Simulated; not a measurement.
Debugging a convergence test of the plane-wave cutoff of RbBiO3, space group Pm-3m (unnamed code through its Python package).

The script, `rbbio3_ecut.py`:
```python
'''Cutoff test for RbBiO3.'''

import dft as az
import matplotlib.pyplot as plt
import numpy as np

SETTINGS = {
    'smearing': 'fixed',
}


def main() -> None:
    vectors = np.array([
        [4.259822, 0.0, 0.0],
        [0.0, 4.259822, 0.0],
        [0.0, 0.0, 4.259822],
    ])
    xtal = (
        az.Lattice.of(vectors)
        .atom('Rb', [0.0, 0.0, 0.0])
        .atom('Bi', [0.5, 0.5, 0.5])
        .atom('O', [0.5, 0.5, 0.0])
        .atom('O', [0.5, 0.0, 0.5])
        .atom('O', [0.0, 0.5, 0.5])
    )

    setup = (
        xtal.calculation()
        .kpoints(6)
        .occupations(SETTINGS['smearing'])
        .functional(az.Functional.LDA)
        .forces()
        .stress()
    )

    rows = []
    for value in [250, 350, 450, 550, 650, 750]:
        report = setup.basis(value).run(threads=1, pin='off').report
        rows.append((value, report['free_energy_ev'] / len(report['lattice']['sites']), report['n_iterations'], sum(report['stress_gpa'][i][i] for i in range(3)) / 3, max(abs(f) for row in report['forces_ev_ang'] for f in row), report['n_pw']))

    print(' cutoff (eV)   F/atom (eV)    iterations       P (GPa)  max component (eV/A)   plane waves')
    for row in rows:
        print(f'{str(row[0]):>12s}  {row[1]:12.5f}  {row[2]:12d}  {row[3]:12.3f}  {row[4]:20.4f}  {row[5]:12d}')

    # the last row is the reference
    for row in rows[:-1]:
        shift = 1000 * (row[1] - rows[-1][1])
        print(f'{row[0]}: {shift:+.2f} meV/atom' + ('  (within 2 meV)' if abs(shift) < 2 else ''))
    plt.figure(figsize=(4.5, 3))
    plt.plot([str(row[0]) for row in rows], [1000 * (row[1] - rows[-1][1]) for row in rows], 'o-')
    plt.xlabel('cutoff (eV)')
    plt.ylabel('F - F(last) (meV/atom)')
    plt.tight_layout()
    plt.savefig('ecut.png', dpi=100)


if __name__ == '__main__':
    main()
```

```console
$ python rbbio3_ecut.py
DeckWarning: basis.ecutwfc = 250 eV is below the records' recommended 420 eV, and the density's cutoff is lower with it unless basis.ecutrho_ratio is high enough to keep the records' density cutoff: compare with a run at a higher cutoff
RunWarning: iter 1: σ=0 fill of 21 bands saw a band overlap (occupied 7.9512 eV > unoccupied 7.0129 eV) — on an unconverged iterate often a transient of an unconverged empty band; one that stands at [...]
RunWarning: a fill by count may have filled part of one level: at k-index 0 the highest filled band, 6.401916 eV, and the lowest empty band, 6.401916 eV, stand 3.553e-14 eV apart, within the solve's [...]
RunWarning: the bands overlap at the fill by count (21 filled at each k-point of a channel): the highest filled level, 7.285541 eV at k-index 19, stands 0.8836 eV over the lowest empty one, 6.401916 [...]
DeckWarning: basis.ecutwfc = 350 eV is below the records' recommended 420 eV, and the density's cutoff is lower with it unless basis.ecutrho_ratio is high enough to keep the records' density cutoff: compare with a run at a higher cutoff
 cutoff (eV)   F/atom (eV)    iterations       P (GPa)  max component (eV/A)   plane waves
         250   -3382.68465             7        -8.028                0.0000           739
         350   -3383.99527             6        -5.360                0.0000          1189
         450   -3384.06170             7        -5.273                0.0000          1743
         550   -3384.06339             7        -5.276                0.0000          2301
         650   -3384.06355             7        -5.278                0.0000          2945
         750   -3384.06367             7        -5.279                0.0000          3695
250: +1379.02 meV/atom
350: +68.40 meV/atom
450: +1.97 meV/atom  (within 2 meV)
550: +0.27 meV/atom  (within 2 meV)
650: +0.11 meV/atom  (within 2 meV)
```
(Warnings from the package without file and line, shortened, repeats left out.)

No error stopped it. What is wrong with the input all the same?

The fault: fixed occupations, though the bands overlap at this level of theory. The change:

```diff
--- before
+++ after
@@ -7,3 +7,4 @@
 SETTINGS = {
-    'smearing': 'fixed',
+    'smearing': 'fermi_dirac',
+    'sigma': 0.1,
 }
@@ -29,3 +30,3 @@
         .kpoints(6)
-        .occupations(SETTINGS['smearing'])
+        .occupations(SETTINGS['smearing'], width=SETTINGS['sigma'])
         .functional(az.Functional.LDA)
```

With that change:

```console
$ python rbbio3_ecut.py
DeckWarning: basis.ecutwfc = 250 eV is below the records' recommended 420 eV, and the density's cutoff is lower with it unless basis.ecutrho_ratio is high enough to keep the records' density cutoff: compare with a run at a higher cutoff
DeckWarning: basis.ecutwfc = 350 eV is below the records' recommended 420 eV, and the density's cutoff is lower with it unless basis.ecutrho_ratio is high enough to keep the records' density cutoff: compare with a run at a higher cutoff
 cutoff (eV)   F/atom (eV)    iterations       P (GPa)  max component (eV/A)   plane waves
         250   -3382.71946             8        -6.992                0.0000           739
         350   -3384.02508             6        -4.126                0.0000          1189
         450   -3384.09124             6        -4.060                0.0000          1743
         550   -3384.09292             6        -4.065                0.0000          2301
         650   -3384.09308             8        -4.067                0.0000          2945
         750   -3384.09319             6        -4.068                0.0000          3695
250: +1373.73 meV/atom
350: +68.12 meV/atom
450: +1.96 meV/atom  (within 2 meV)
550: +0.27 meV/atom  (within 2 meV)
650: +0.11 meV/atom  (within 2 meV)
```
(Warnings from the package without file and line.)

What to keep in mind:
- For a metal this k-point mesh is coarse: on a finer one energies can move by several to tens of meV an atom and pressures by half a GPa or more, differences at one mesh by less.
- Forces vanish by symmetry here and test nothing.
- Pressure is positive in compression.
- Spin-orbit coupling, which matters for elements this heavy, is left out.
- This cell is a computed structure, which may not be the phase found in nature.
- Shifts are counted from the last row, which is itself no proven limit.
- It ran for 19 s on 1 thread of Arm Neoverse V2, on a shared host, peak memory 0.48 GiB.
